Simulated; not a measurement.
Debugging a relaxation of the ions of RbInH₃, space group Fm-3m (the DFT code, driven from Python).

The script, `relax.py`:
```python
"""Geometry optimisation of RbInH3 from a disturbed start."""

import json

import dft as az
from ase import Atoms
from ase.neighborlist import neighbor_list
import numpy as np

SETTINGS = {
    "functional": "r2SCAN",
    "cutoff": 650,
    "mesh": (3, 3, 3),
    "smearing": "Fixed",
    "force_tol": 0.05,
}

xtal = (
    az.Lattice.fcc(8.849388)
    .space_group(225)
    .atom("Rb", (0.25, 0.75, 0.75))
    .atom("In", (0.0, 0.0, 0.0))
    .atom("In", (0.5, 0.0, 0.0))
    .atom("H", (0.774842, 0.0, 0.0))
    .primitive()
)

setup = xtal.calculation()
setup = setup.functional(SETTINGS["functional"])
setup = setup.basis(SETTINGS["cutoff"])
setup = setup.kpoints(*SETTINGS["mesh"])
setup.occupations(SETTINGS["smearing"])
setup = setup.relax(force_tolerance=SETTINGS["force_tol"], max_steps=30, random_displacement=True, displacement_amplitude=0.03, displacement_seed=764)
res = setup.run(events_out="events.ndjson")
with open("events.ndjson") as stream:
    events = [json.loads(line) for line in stream]
steps = [e["data"] for e in events if e["event"] == "relax_step"]
rep = res.report
print("step   energy (eV)     max comp. (eV/A)  SCF")
for s in steps:
    print(f"{s['step']:4d} {s['lagrangian_ev']:15.5f} {s['allowed_force_max_ev_ang']:12.4f} {s['n_scf']:5d}")

first, last = steps[0], steps[-1]
symbols = [site.symbol for site in res.lattice.sites]
print(f"energy gained {first['lagrangian_ev'] - last['lagrangian_ev']:.4f} eV in {len(steps) - 1} steps")

final = Atoms(symbols, positions=last["positions_ang"], cell=res.lattice.cell_ang, pbc=True)
i, j, d = neighbor_list("ijd", final, 4.5)
print("neighbours within 1.1 times the shortest distance of each atom (A)")
for atom in range(len(final)):
    near = [m for m in np.argsort(d) if i[m] == atom]
    shell = [m for m in near if d[m] < 1.1 * d[near[0]]]
    print(f"{symbols[atom]}{atom} ({len(shell)}):", ", ".join(f"{symbols[j[m]]} {d[m]:.3f}" for m in shell))

moved = np.linalg.norm(np.array(last["positions_ang"]) - np.array(first["positions_ang"]), axis=1)
print("displacement by atom (A):", " ".join(f"{s}:{d:.3f}" for s, d in zip(symbols, moved)))

print("atom   start x y z (A)              end x y z (A)")
for symbol, a, b in zip(symbols, first["positions_ang"], last["positions_ang"]):
    print(f"{symbol:3s}", " ".join(f"{v:8.4f}" for v in a), "  ", " ".join(f"{v:8.4f}" for v in b))

print("relaxed fractional positions")
for site in res.lattice.sites:
    print(f"  {site.symbol:2s}", " ".join(f"{v % 1:8.5f}" for v in np.round(site.position_frac, 5)))

n_atoms = len(rep["lattice"]["sites"])
print("F =", round(rep["free_energy_ev"], 4), "eV for", n_atoms, "atoms")
print("E(sigma -> 0) =", round(rep["energy_sigma0_ev"], 4), "eV, TS =", round(rep["entropy_ts_ev"], 5), "eV")
print("closed by", rep["closed_by"], "after", rep["n_iterations"], "iterations")
```

```console
$ python relax.py
Traceback (most recent call last):
  File "relax.py", line 34, in <module>
    res = setup.run(events_out="events.ndjson")
  ...
dft.RefusalError: YAML parse error: `scf.occupations.method` is required: fixed only where the cell keeps a band gap throughout the run, explicit beside scf.occupations.values (under evaluate: without them), else a smearing such as fermi_dirac (scf.occupations.width is optional; its entry in the input reference gives the default)
$ echo $?
1
```
(Library frames cut from the traceback.)

Find the fault and give the corrected script.

The fault: each step returns a new calculation, and this one's result is thrown away. The change:

```diff
--- before
+++ after
@@ -31,3 +31,3 @@
 setup = setup.kpoints(*SETTINGS["mesh"])
-setup.occupations(SETTINGS["smearing"])
+setup = setup.occupations(SETTINGS["smearing"])
 setup = setup.relax(force_tolerance=SETTINGS["force_tol"], max_steps=30, random_displacement=True, displacement_amplitude=0.03, displacement_seed=764)
```

After the fix:

`python relax.py` gives:
```text
step   energy (eV)     max comp. (eV/A)  SCF
   1    -17875.63703       0.1899     6
   2    -17875.63651       0.1617     8
   3    -17875.65087       0.0061     6
energy gained 0.0138 eV in 2 steps
neighbours within 1.1 times the shortest distance of each atom (A)
Rb0 (12): H 3.132, H 3.133, H 3.134, H 3.136, H 3.136, H 3.137, H 3.137, H 3.137, H 3.137, H 3.138, H 3.140, H 3.141
Rb1 (12): H 3.133, H 3.134, H 3.134, H 3.135, H 3.135, H 3.136, H 3.137, H 3.138, H 3.139, H 3.139, H 3.139, H 3.139
In2 (6): H 1.989, H 1.990, H 1.991, H 1.992, H 1.992, H 1.992
In3 (6): H 2.430, H 2.432, H 2.433, H 2.434, H 2.436, H 2.436
H4 (1): In 1.992
H5 (1): In 1.992
H6 (1): In 1.989
H7 (1): In 1.991
H8 (1): In 1.992
H9 (1): In 1.990
displacement by atom (A): Rb:0.024 Rb:0.026 In:0.035 In:0.024 H:0.027 H:0.031 H:0.027 H:0.026 H:0.034 H:0.027
atom   start x y z (A)              end x y z (A)
Rb    2.2326   2.2264   2.2295      2.2178   2.2170   2.2137
Rb    6.6615   6.6317   6.6205      6.6427   6.6406   6.6366
In   -0.0224  -0.0130  -0.0151      0.0037   0.0038   0.0006
In    4.4468   4.4385   4.4396      4.4302   4.4293   4.4251
H     6.8432   4.4511   4.4207      6.8606   4.4310   4.4250
H     4.4019   4.4202   1.9735      4.4256   4.4278   1.9925
H     4.4297   4.4127   6.8839      4.4286   4.4269   6.8615
H     4.4382   2.0181   4.4326      4.4295   1.9949   4.4265
H     4.4148   6.8299   4.4334      4.4264   6.8611   4.4272
H     2.0128   4.4453   4.4166      1.9938   4.4284   4.4266
relaxed fractional positions
  Rb  0.25007  0.25024  0.25099
  Rb  0.74971  0.75019  0.75109
  In  0.00009  0.00005  0.00078
  In  0.49995  0.50014  0.50110
  H   0.22547  0.77459  0.77594
  H   0.22541  0.22491  0.77529
  H   0.77516  0.77556  0.22533
  H   0.22508  0.77533  0.22576
  H   0.77541  0.22515  0.77523
  H   0.77533  0.22510  0.22552
F = -17875.6509 eV for 10 atoms
E(sigma -> 0) = -17875.6509 eV, TS = 0.0 eV
closed by deck_thresholds after 2 iterations
```

Total energies depend on the potentials; only differences at equal settings carry meaning. Energies along a relaxation are free energies. A last row that repeats the one before re-solves the same geometry more tightly. The first row is the displaced cell, and groups found at tight tolerances show what the force threshold leaves of the kick. The structure comes from a database of computed cells and needn't be a stable or known phase. Hardware and time: 110 s on 1 thread of Arm Neoverse V2, with other jobs on the host, peak memory 1.2 GiB.

(Lines on the test bed's own set-up are left out of the output.)
